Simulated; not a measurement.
# ZnS: rattled cells, part 2 of 2

This session takes ZnS and sets out to compute energies and forces of randomly disturbed cells.

DFT LDA, scalar-relativistic, plane waves, PAW. Earlier steps stand in the parts before.

## Step 11: rms move = 0.440 Å

File input.yaml:

```yaml
crystal:
  lattice:
    - [3.8227020304, 0.0, 0.0]
    - [-1.9113510152, 3.3105570694, 0.0]
    - [0.0, 0.0, 12.52]
  atoms:
    - { symbol: Zn, position: [-0.0568670096, -0.0013787691, -0.0052088689] }
    - { symbol: Zn, position: [0.154846944, 0.2073700981, 0.5180488724] }
    - { symbol: Zn, position: [0.2783925165, 0.551552451, 0.2571222371] }
    - { symbol: Zn, position: [0.7550353035, 0.3390484906, 0.7370637728] }
    - { symbol: S, position: [0.024372169, -0.0578083756, 0.1782874427] }
    - { symbol: S, position: [-0.1296134947, 0.0126192192, 0.6917639115] }
    - { symbol: S, position: [0.3368692337, 0.6112986332, 0.4100041869] }
    - { symbol: S, position: [0.6369643376, 0.3372982526, 0.9629184455] }
basis:
  ecutwfc: 420
kpoints:
  mp_grid: { grid: [12, 12, 4] }
hamiltonian:
  xc: lda
scf:
  occupations: { method: gaussian, width: 0.05 }
output:
  forces: true
  stress: true
  eigenvalues: true
```

Launch:

```console
> dft run input.yaml --threads 2 --pin off --max-ram 5120MiB --backend cpu --events-out ev --progress --plain --runs-dir out
```

Log, shortened:

```text
[...]
SCF converged after 9 iterations
Free energy (F): -16461.212898 eV
[...]
E sigma→0 (E₀):  -16461.212859 eV
Entropy (-TS):   -0.000079 eV (-0.010 meV/atom)
Fermi energy:    6.463245 eV
[...]
--- Forces (eV/Å), atoms counted from 1 ---
  atom   1  Zn     0.88314275     0.00021394     0.96946054
  atom   2  Zn    -0.17536900    -4.27179712     2.84558470
  atom   3  Zn     0.00352616    -0.14164570    -5.53926915
  atom   4  Zn   -15.27280552    15.24240167     9.21115624
  atom   5  S     -0.47235626    -0.44126765     0.56182451
  atom   6  S     15.53399504   -15.11275104    -8.59006355
  atom   7  S      0.05577496     4.78042576     2.90305462
  atom   8  S     -0.55594952    -0.05553482    -2.36174520
[...]
--- Stress (GPa, compression-positive) ---
       13.180081     -15.820373      -6.587121
      -15.820374      18.646528       6.299201
       -6.587120       6.299200      12.648939
  P = ⅓ Tr σ = 14.8252 GPa (148.252 kbar)
--- Band table (eV; the first three rows and the last of 292) ---
[...]
```

It took 98 s on 2 threads of Arm Neoverse V2, shared host; peak memory 1.4 GiB.

## Step 12: rms move = 0.395 Å

File input.yaml:

```yaml
crystal:
  lattice:
    - [3.8227020304, 0.0, 0.0]
    - [-1.9113510152, 3.3105570694, 0.0]
    - [0.0, 0.0, 12.52]
  atoms:
    - { symbol: Zn, position: [0.0116068455, -0.05841415, 0.0090300425] }
    - { symbol: Zn, position: [-0.0058363087, 0.0763606675, 0.5023700237] }
    - { symbol: Zn, position: [0.2532714453, 0.6555605838, 0.2592221401] }
    - { symbol: Zn, position: [0.6270276543, 0.3091314105, 0.7513427166] }
    - { symbol: S, position: [0.0330134045, 0.0303672474, 0.1906375388] }
    - { symbol: S, position: [0.047649116, -0.0619728565, 0.6718962968] }
    - { symbol: S, position: [0.2437443444, 0.7680904377, 0.424735528] }
    - { symbol: S, position: [0.7895234987, 0.2808766597, 0.9407657136] }
basis:
  ecutwfc: 420
kpoints:
  mp_grid: { grid: [12, 12, 4] }
hamiltonian:
  xc: lda
scf:
  occupations: { method: gaussian, width: 0.05 }
output:
  forces: true
  stress: true
  eigenvalues: true
```

Launch:

```console
> dft run input.yaml --threads 2 --pin off --max-ram 5120MiB --backend cpu --events-out ev --progress --plain --runs-dir out
```

Log, shortened:

```text
[...]
SCF converged after 9 iterations
Free energy (F): -16467.454624 eV
[...]
E sigma→0 (E₀):  -16467.454624 eV
Fermi energy:    6.389868 eV
[...]
--- Forces (eV/Å), atoms counted from 1 ---
  atom   1  Zn     2.11896549    -1.24014767     0.65846164
  atom   2  Zn    -1.96630486     1.28027466    -0.26398861
  atom   3  Zn     1.13307074    -0.29903573    -1.28017470
  atom   4  Zn     1.25749643     0.23902723     0.52099706
  atom   5  S     -1.10853485     0.05985312    -0.62795110
  atom   6  S     -1.10212394    -0.17578011     1.08816371
  atom   7  S      2.48728469    -1.50774789     1.44689335
  atom   8  S     -2.81985722     1.64355386    -1.54237534
[...]
--- Stress (GPa, compression-positive) ---
        0.548755      -4.171214       0.921367
       -4.171214      -3.218602       0.082162
        0.921367       0.082162       1.913680
  P = ⅓ Tr σ = -0.2521 GPa (-2.521 kbar)
--- Band table (eV; the first three rows and the last of 292) ---
[...]
```

Wall time 88 s (2 threads of Arm Neoverse V2, shared host); peak memory 1.4 GiB.

## Step 13: At rms move = 0.498 Å

File input.yaml:

```yaml
crystal:
  lattice:
    - [3.8227020304, 0.0, 0.0]
    - [-1.9113510152, 3.3105570694, 0.0]
    - [0.0, 0.0, 12.52]
  atoms:
    - { symbol: Zn, position: [-0.051483836, 0.1174649388, -0.0089774612] }
    - { symbol: Zn, position: [0.0169695215, 0.0930923069, 0.5181057166] }
    - { symbol: Zn, position: [0.4259363224, 0.6119500881, 0.2389214365] }
    - { symbol: Zn, position: [0.6335450649, 0.425888337, 0.745848905] }
    - { symbol: S, position: [0.041749939, 0.0809800437, 0.200685347] }
    - { symbol: S, position: [-0.1315260635, -0.2544128732, 0.6700534079] }
    - { symbol: S, position: [0.3822379601, 0.6796469159, 0.4460455953] }
    - { symbol: S, position: [0.6825710917, 0.2453902428, 0.9393170529] }
basis:
  ecutwfc: 420
kpoints:
  mp_grid: { grid: [12, 12, 4] }
hamiltonian:
  xc: lda
scf:
  occupations: { method: gaussian, width: 0.05 }
output:
  forces: true
  stress: true
  eigenvalues: true
```

Launch:

```console
> dft run input.yaml --threads 2 --pin off --max-ram 5120MiB --backend cpu --events-out ev --progress --plain --runs-dir out
```

Log, shortened:

```text
[...]
SCF converged after 9 iterations
Free energy (F): -16447.363999 eV
[...]
E sigma→0 (E₀):  -16447.363999 eV
Fermi energy:    6.636809 eV
[...]
--- Forces (eV/Å), atoms counted from 1 ---
  atom   1  Zn    35.16247131   -11.64277953    18.53506068
  atom   2  Zn     0.19789423    -0.94192374    -0.92560695
  atom   3  Zn     0.54839951     5.94041163     3.07266498
  atom   4  Zn    -8.51594343   -33.11147988    29.90759550
  atom   5  S     -0.73600714    -6.00047153    -3.20081572
  atom   6  S      9.17113601    33.05040333   -28.11062683
  atom   7  S     -0.32099159     0.93131347    -0.86494276
  atom   8  S    -35.50700743    11.77459811   -18.41334476
[...]
--- Stress (GPa, compression-positive) ---
       43.780137      -2.515603      14.877494
       -2.515603      47.841231     -36.956066
       14.877493     -36.956066      34.732970
  P = ⅓ Tr σ = 42.1181 GPa (421.181 kbar)
--- Band table (eV; the first three rows and the last of 292) ---
[...]
```

Wall time 1.7 min (2 threads of Arm Neoverse V2, shared host); peak memory 1.4 GiB.

## Step 14: At rms move = 0.394 Å

File input.yaml:

```yaml
crystal:
  lattice:
    - [4.0920606713, -0.0534685835, -0.0424234593]
    - [-2.0923354872, 3.3394681514, 0.0217762638]
    - [-0.138944052, 0.0021349782, 12.6875982788]
  atoms:
    - { symbol: Zn, position: [0.0313384834, -0.0170733193, 0.0204055683] }
    - { symbol: Zn, position: [-0.011755657, -0.058851694, 0.4803484253] }
    - { symbol: Zn, position: [0.2074429199, 0.5297772344, 0.2275969809] }
    - { symbol: Zn, position: [0.6362652156, 0.3812237942, 0.7699798704] }
    - { symbol: S, position: [0.0863399362, 0.0346195581, 0.1896505564] }
    - { symbol: S, position: [-0.0270281025, 0.0071156403, 0.6925758719] }
    - { symbol: S, position: [0.3479853349, 0.6398547772, 0.4089278776] }
    - { symbol: S, position: [0.7294118694, 0.4833340091, 0.9605148491] }
basis:
  ecutwfc: 420
kpoints:
  mp_grid: { grid: [12, 12, 4] }
hamiltonian:
  xc: lda
scf:
  occupations: { method: gaussian, width: 0.05 }
output:
  forces: true
  stress: true
  eigenvalues: true
```

Launch:

```console
> dft run input.yaml --threads 2 --pin off --max-ram 5120MiB --backend cpu --events-out ev --progress --plain --runs-dir out
```

Log, shortened:

```text
Warning: RAYON_NUM_THREADS=2 ignored (pool sized by the plan → 2); use --threads N
[...]
[... 4 set-up lines as earlier in the session ...]
[...]
Crystal: 8 atoms, lattice volume = 171.941 Å³
Basis set: ecut = 420 eV, 3357 PW (Γ)
Bands: 44, of which v1, the nominal top of the filled ones, is band 36 counted from 1 (35 counted from 0)
[... 1 set-up line as earlier in the session ...]
Space group: P1 (ITA 1), of the structure as read, at distance tolerance 5.6e-5 Å
k-points: 292 of 576 (time reversal used)
[...]
SCF iter   1: F=—  HF=-16464.393602 eV  |F-HF|=—  |Δ(HF+E_count)|=         —  Δρ=6.90e-3  dr2=9.91e-2  ethr=1.77e-3  ⟨swp⟩=7.8  Hψ=61438  notcnv=0  defer=17
[...]
SCF iter   9: F=-16464.361569 eV  HF=-16464.361569 eV  |F-HF|=3.40e-8  |Δ(HF+E_count)|=   9.22e-8  Δρ=4.51e-6  dr2=2.81e-8  ethr=1.39e-10  ⟨swp⟩=8.1  Hψ=50715  notcnv=0
[...]
SCF converged after 9 iterations
Free energy (F): -16464.361569 eV
[...]
E sigma→0 (E₀):  -16464.361569 eV
Fermi energy:    5.340896 eV
[...]
--- Forces (eV/Å), atoms counted from 1 ---
  atom   1  Zn     0.93464070     7.98260327     1.96700590
  atom   2  Zn     0.13237504     0.39274961     0.23565991
  atom   3  Zn    -2.45681628     9.08880076     3.42616868
  atom   4  Zn     0.01450783    -0.19082990    -0.41406300
  atom   5  S      2.57595927    -8.81242817    -2.00877563
  atom   6  S      0.20903209     0.39999111    -0.16241296
  atom   7  S     -0.42266096    -0.12494019     1.27255642
  atom   8  S     -0.98704610    -8.73595789    -4.31610763
[...]
--- Stress (GPa, compression-positive) ---
       -8.091749      -2.200016      -0.426729
       -2.200016      18.522466       9.574887
       -0.426729       9.574887      -0.685388
  P = ⅓ Tr σ = 3.2484 GPa (32.484 kbar)
--- Band table (eV; the first three rows and the last of 292) ---
[...]
```

It took 85 s on 2 threads of Arm Neoverse V2, shared host; peak memory 1.5 GiB.

## Step 15: Variant: mp_grid.grid [8, 8, 3], xc r2scan, chi_scale 0.1, ecutwfc left out

Edit input.yaml of step 14 so:

```diff
@@ -14,13 +14,12 @@
     - { symbol: S, position: [0.7294118694, 0.4833340091, 0.9605148491] }
-basis:
-  ecutwfc: 420
 kpoints:
-  mp_grid: { grid: [12, 12, 4] }
+  mp_grid: { grid: [8, 8, 3] }
 hamiltonian:
-  xc: lda
+  xc: r2scan
 scf:
   occupations: { method: gaussian, width: 0.05 }
+  initial_density: { chi_scale: 0.1 }
 output:
   forces: true
+  eigenvalues: true
   stress: true
-  eigenvalues: true
```

Launch:

```console
> dft run input.yaml --threads 2 --pin off --max-ram 5120MiB --backend cpu --events-out ev --progress --plain --runs-dir out
```

Log:

```text
Warning: RAYON_NUM_THREADS=2 ignored (pool sized by the plan → 2); use --threads N
Engine: dft, aarch64-unknown-linux-gnu
[... 1 set-up line as earlier in the session ...]
Pseudopotential: Zn, paw, valence charge 12, recommended cutoff 500 eV (meta_gga), Zn.paw
Pseudopotential: S, paw, valence charge 6, recommended cutoff 500 eV (meta_gga), S.paw
Functional definition: r2SCAN
  parameter k0 = 0.174
  parameter k1 = 0.065
  parameter a1 = 4.9479
  exchange = r2scan_x(k0 = k0, k1 = k1, a1 = a1)
  correlation = r2scan_c
Crystal: 8 atoms, lattice volume = 171.941 Å³
Basis set: ecut = 500 eV, 4349 PW (Γ), exchange–correlation on 120×120×384 points (64 copies of the dense FFT grid, shifted against one another)
Bands: 44, of which v1, the nominal top of the filled ones, is band 36 counted from 1 (35 counted from 0)
[... 2 set-up lines as earlier in the session ...]
k-points: 98 of 192 (time reversal used)
Non-local potential: Zn, projectors of the file, l = 0: 2, l = 1: 2, l = 2: 3, l = 3: 1
Non-local potential: S, projectors of the file, l = 0: 2, l = 1: 2, l = 2: 2
PAW form: soft (Blöchl's): semilocal exchange-correlation on the pseudo side does not see the compensation charge
PAW frozen core: Zn, regenerated for the run's functional (the file was generated under x = pbe(κ = 0.804, μ = 0.2195149727645171), c = pbe(β = 0.06672455060314922))
PAW frozen core: S, regenerated for the run's functional (the file was generated under x = pbe(κ = 0.804, μ = 0.2195149727645171), c = pbe(β = 0.06672455060314922))
PAW one-centre angular grid: Zn, 590 points (default); XC on 261 of its mesh's 2673 points in the sphere
PAW one-centre angular grid: S, 302 points (default); XC on 160 Gauss nodes
Initial density: superposition of atomic densities (chi_scale 0.1, normalization cell, long waves kept (reshape's long-wave potential 0.13 eV rms))
Initial wavefunctions: pseudopotential atomic-orbital guess
Functional: x = r2scan, c = r2scan; τ floored in thin density (d = 2e-4 eV/Å³)
SCF iter   1: F=—  HF=-16928.918230 eV  |F-HF|=—  |Δ(HF+E_count)|=         —  Δρ=4.76e-2  dr2=2.98e0  dr2_τ=1.24e-1  ethr=3.10e-3  ⟨swp⟩=7.9  Hψ=20412  notcnv=0
preconditioner: auto → Resta (q_TF=auto, 2.360 Å⁻¹)  ε∞=5.4  [insulator: Δε(μ)=2.236 eV  Ē_g=11.488 eV  σ=0.050 eV  W_gap=1.00  n_scr=44 (ndim 8)  ℏωp=24.0 eV  f_vac=0.023  D(μ)=0.00/eV (n_scr^D=0)  ε∞_Penn≈5.4]
SCF iter   2: F=—  HF=-16928.532962 eV  |F-HF|=—  |Δ(HF+E_count)|=   3.85e-1  Δρ=1.92e-2  dr2=6.63e-1  dr2_τ=8.23e-3  ethr=3.10e-3  ⟨swp⟩=2.0  Hψ=7904  notcnv=0  defer=277
SCF iter   3: F=—  HF=-16928.546926 eV  |F-HF|=—  |Δ(HF+E_count)|=   1.40e-2  Δρ=1.25e-2  dr2=1.76e-1  dr2_τ=2.45e-3  ethr=9.21e-4  ⟨swp⟩=2.2  Hψ=8168  notcnv=0  defer=200
automatic band count: iteration 3 solves 43 bands in place of 44: the levels show a gap, and the empty bands left out lie too high to hold charge; the band table lists the bands solved (type scf.n_extra_bands for more)
SCF iter   4: F=—  HF=-16928.509162 eV  |F-HF|=—  |Δ(HF+E_count)|=   3.78e-2  Δρ=3.08e-3  dr2=1.61e-2  dr2_τ=2.66e-4  ethr=2.44e-4  ⟨swp⟩=2.7  Hψ=8323  notcnv=0  defer=203
SCF iter   5: F=—  HF=-16928.512893 eV  |F-HF|=—  |Δ(HF+E_count)|=   3.73e-3  Δρ=8.98e-4  dr2=1.30e-3  dr2_τ=8.57e-5  ethr=2.24e-5  ⟨swp⟩=2.0  Hψ=7625  notcnv=0  defer=122
automatic band count: iteration 5 solves 42 bands in place of 43: the levels show a gap, and the empty bands left out lie too high to hold charge; the band table lists the bands solved (type scf.n_extra_bands for more)
SCF iter   6: F=—  HF=-16928.513061 eV  |F-HF|=—  |Δ(HF+E_count)|=   1.68e-4  Δρ=6.29e-4  dr2=4.50e-4  dr2_τ=6.62e-6  ethr=1.80e-6  ⟨swp⟩=2.0  Hψ=7441  notcnv=0  defer=122
SCF iter   7: F=—  HF=-16928.512874 eV  |F-HF|=—  |Δ(HF+E_count)|=   1.86e-4  Δρ=1.63e-4  dr2=6.03e-5  dr2_τ=1.02e-6  ethr=6.25e-7  ⟨swp⟩=2.0  Hψ=7379  notcnv=0  defer=122
SCF iter   8: F=—  HF=-16928.513020 eV  |F-HF|=—  |Δ(HF+E_count)|=   1.45e-4  Δρ=5.92e-5  dr2=7.40e-6  dr2_τ=1.71e-7  ethr=8.37e-8  ⟨swp⟩=3.0  Hψ=8217  notcnv=0  defer=122
SCF iter   9: F=—  HF=-16928.513023 eV  |F-HF|=—  |Δ(HF+E_count)|=   3.33e-6  Δρ=5.10e-5  dr2=2.73e-6  dr2_τ=2.79e-8  ethr=1.03e-8  ⟨swp⟩=2.0  Hψ=7192  notcnv=0  defer=45
automatic band count: iteration 9 solves 41 bands in place of 42: the levels show a gap, and the empty bands left out lie too high to hold charge; the band table lists the bands solved (type scf.n_extra_bands for more)
SCF iter  10: F=—  HF=-16928.513021 eV  |F-HF|=—  |Δ(HF+E_count)|=   1.64e-6  Δρ=1.16e-5  dr2=2.11e-7  dr2_τ=3.06e-9  ethr=3.79e-9  ⟨swp⟩=2.0  Hψ=7087  notcnv=0  defer=45
SCF iter  11: F=-16928.513021 eV  HF=-16928.513021 eV  |F-HF|=6.37e-9  |Δ(HF+E_count)|=   2.00e-7  Δρ=3.22e-6  dr2=2.35e-8  dr2_τ=1.13e-9  ethr=1.39e-10  ⟨swp⟩=8.3  Hψ=16811  notcnv=0
SCF 1 converged in 11 iterations: F = -16928.513021 eV  dr2 = 2.35e-8
SCF converged after 11 iterations
Free energy (F): -16928.513021 eV
Harris-Foulkes:  -16928.513021 eV  (|F-HF|=6.37e-9)
Internal energy: -16928.513021 eV  (E = F + TS)
E sigma→0 (E₀):  -16928.513021 eV
Fermi energy:    5.720199 eV
--- Per-component energies (eV) ---
  E_band       = -93.886948
  E_kinetic    = 952.327722
  E_local      = -8870.646363  (includes V_loc(G=0)·N_el)
  E_nonlocal   = 2586.601461
  E_hartree    = 3730.324968
  E_xc         = -863.098251
  E_vxc        = -592.993357  (∫ρ·V_xc dr)
  E_paw        = -9837.223312  (= ΣΔE_a)
  E_vpaw       = -1659.502925  (= ΣTr[D̂ρ^β])
  E_aug_tail   = -0.000208  (compensation charges beyond the density's cutoff)
  E_vtau       = 29.677542  (kinetic-family band-sum trace: ∫τ·v_τ [+ j·A + Jᵃ·Aᵃ] dr)
  E_ewald      = -4625.629497
  E_core_change = -1.169542  (= ΣΔE_core)
  E_smearing   = -0.000000  (= −TS)
  E_closure    = 0.000000  (closes the sum)
  Σ components = -16928.513021   (vs F -16928.513021, Δ=0.00e0)
--- Forces (eV/Å), atoms counted from 1 ---
  atom   1  Zn     0.96564667     8.43674331     1.97253200
  atom   2  Zn     0.17328077     0.37878937     0.34097467
  atom   3  Zn    -2.63332865     9.53976864     3.51808143
  atom   4  Zn     0.03476768    -0.29510713    -0.41672665
  atom   5  S      2.72665069    -9.25221414    -1.98333797
  atom   6  S      0.17909792     0.49839307    -0.28190914
  atom   7  S     -0.43295039    -0.07065092     1.40859878
  atom   8  S     -1.01315431    -9.23575513    -4.55825111
  max |Σ_I F_I| component: 3.80e-5 eV/Å
--- Stress (GPa, compression-positive) ---
       -5.717226      -2.345227      -0.338901
       -2.345227      23.085707      10.297905
       -0.338901      10.297905       2.714010
  P = ⅓ Tr σ = 6.6942 GPa (66.942 kbar)
--- Band table (eV; the first three rows and the last of 98) ---
  k-point 0: bands = ["-10.2635", "-8.8090", "-8.3057", "-7.3702", "-3.6427", "-3.4937", "-3.2199", "-2.8332", "-2.7983", "-2.7171", "-2.5936", "-2.5498", "-2.0832", "-2.0677", "-1.8035", "-1.7401", "-1.6418", "-1.4758", "-1.4654", "-1.2373", "-1.1404", "-1.0653", "-0.9261", "-0.9226", "-0.4621", "1.6728", "1.8935", "1.9773", "3.1695", "3.6751", "3.9425", "4.1530", "4.3931", "4.5834", "4.7519", "4.8087", "6.6274", "7.4281", "8.2754", "8.3780", "10.3306"]
  k-point 1: bands = ["-10.2633", "-8.8126", "-8.3000", "-7.3728", "-3.6427", "-3.4936", "-3.2200", "-2.8331", "-2.7981", "-2.7174", "-2.5955", "-2.5500", "-2.0829", "-2.0677", "-1.8045", "-1.7400", "-1.6466", "-1.4758", "-1.4655", "-1.2439", "-1.1496", "-1.1281", "-0.9260", "-0.9159", "-0.2047", "1.0043", "1.8126", "2.8100", "3.2304", "3.6770", "3.8542", "4.1409", "4.1942", "4.4188", "4.7237", "4.8120", "6.9810", "7.4424", "8.0216", "8.4075", "10.3329"]
  k-point 2: bands = ["-10.1623", "-8.7366", "-8.2373", "-7.2954", "-3.7861", "-3.3823", "-3.2061", "-2.8404", "-2.7997", "-2.7206", "-2.5514", "-2.5234", "-2.0920", "-2.0698", "-1.7874", "-1.7280", "-1.6181", "-1.4760", "-1.4695", "-1.2257", "-1.1153", "-1.0603", "-0.9279", "-0.9259", "-0.3403", "1.0299", "1.8049", "2.0984", "2.8466", "3.4253", "3.5290", "3.6683", "4.0541", "4.1756", "4.4916", "4.6541", "7.3105", "8.0158", "8.7546", "8.9503", "10.2270"]
  k-point 97: bands = ["-9.5811", "-8.4693", "-7.8949", "-6.9483", "-4.1492", "-3.4192", "-3.1619", "-2.8114", "-2.7267", "-2.7093", "-2.6277", "-2.4144", "-2.1144", "-2.0529", "-1.7119", "-1.6778", "-1.5015", "-1.4396", "-1.4019", "-1.1764", "-1.0994", "-1.0037", "-0.8847", "-0.8597", "-0.7478", "0.0377", "0.4335", "1.2013", "1.7262", "2.1796", "2.8333", "3.0303", "3.2515", "3.6444", "3.9572", "4.2787", "7.6785", "8.3475", "8.7409", "9.0424", "9.4154"]
```

Run time: 74 s. Hardware: 2 threads of Arm Neoverse V2, shared host; peak memory 1.1 GiB.

| run | ending | energy change | pressure (GPa) | gap (eV) | force (eV/Å) | cycles | time |
| --- | --- | --- | --- | --- | --- | --- | --- |
| step 14 | converged | - | 3.2 | 1.10 | 10.02 | 9 | 85 s |
| variant | converged | not comparable | 6.7 | 1.82 | 10.50 | 11 | 74 s |

After a change of functional the difference of the totals has no physical meaning; the pressure goes from 3.2 to 6.7 GPa, the gap on the mesh goes from 1.10 to 1.82 eV and the largest force goes from 10.02 to 10.50 eV/Å. The k-point mesh and cutoff changed too.

## Step 16: The scan collected

All points in order; energies are free energies above the reference cell:

| rms move (Å) | ΔE (meV/atom) | largest force (eV/Å) | shortest distance (Å) | pressure (GPa) | gap on the mesh (eV) |
| --- | --- | --- | --- | --- | --- |
| 0.000 | 0.0 | 0.04 | 2.34 | -4.8 | 1.87 |
| 0.108 | 61.0 | 1.46 | 2.18 | -3.9 | 1.61 |
| 0.156 | 119.7 | 1.59 | 2.21 | -5.3 | 1.22 |
| 0.206 | 169.8 | 4.87 | 1.97 | -1.4 | 1.68 |
| 0.394 | 653.6 | 10.02 | 1.80 | 3.2 | 1.10 |
| 0.395 | 267.0 | 3.61 | 2.06 | -0.3 | 1.49 |
| 0.440 | 1047.2 | 23.46 | 1.62 | 14.8 | 0.11 |
| 0.498 | 2778.3 | 45.42 | 1.45 | 42.1 | 0.73 |

## Step 17: What came out

The summary covers parts 1 to 2.

| quantity | value |
| --- | --- |
| costliest cell | 2778.3 meV/atom at an rms move of 0.498 Å |
| step 4, run with ecutrho_ratio 6, accuracy high (against step 3) | 0.0 meV/atom |
| step 7, run with pseudopotentials.kind nc, spin_polarized true, spin_orbit true (against step 6) | refused |
| step 15, run with mp_grid.grid [8, 8, 3], xc r2scan, chi_scale 0.1, ecutwfc left out (against step 14) | converged; the pressure goes from 3.2 to 6.7 GPa; the gap on the mesh goes from 1.10 to 1.82 eV |

The cost runs from 61.0 to 2778.3 meV/atom. Energy over the square of the rms move lies between 1.7 and 11.2 eV/Å² per atom; a harmonic solid under isotropic random moves would keep it roughly constant, while strain and close contacts change it. The gap on the mesh stays between 0.11 and 1.87 eV. Where forces pass 15 eV/Å atoms stand far too close, the PAW spheres overlap strongly and those numbers are rough.
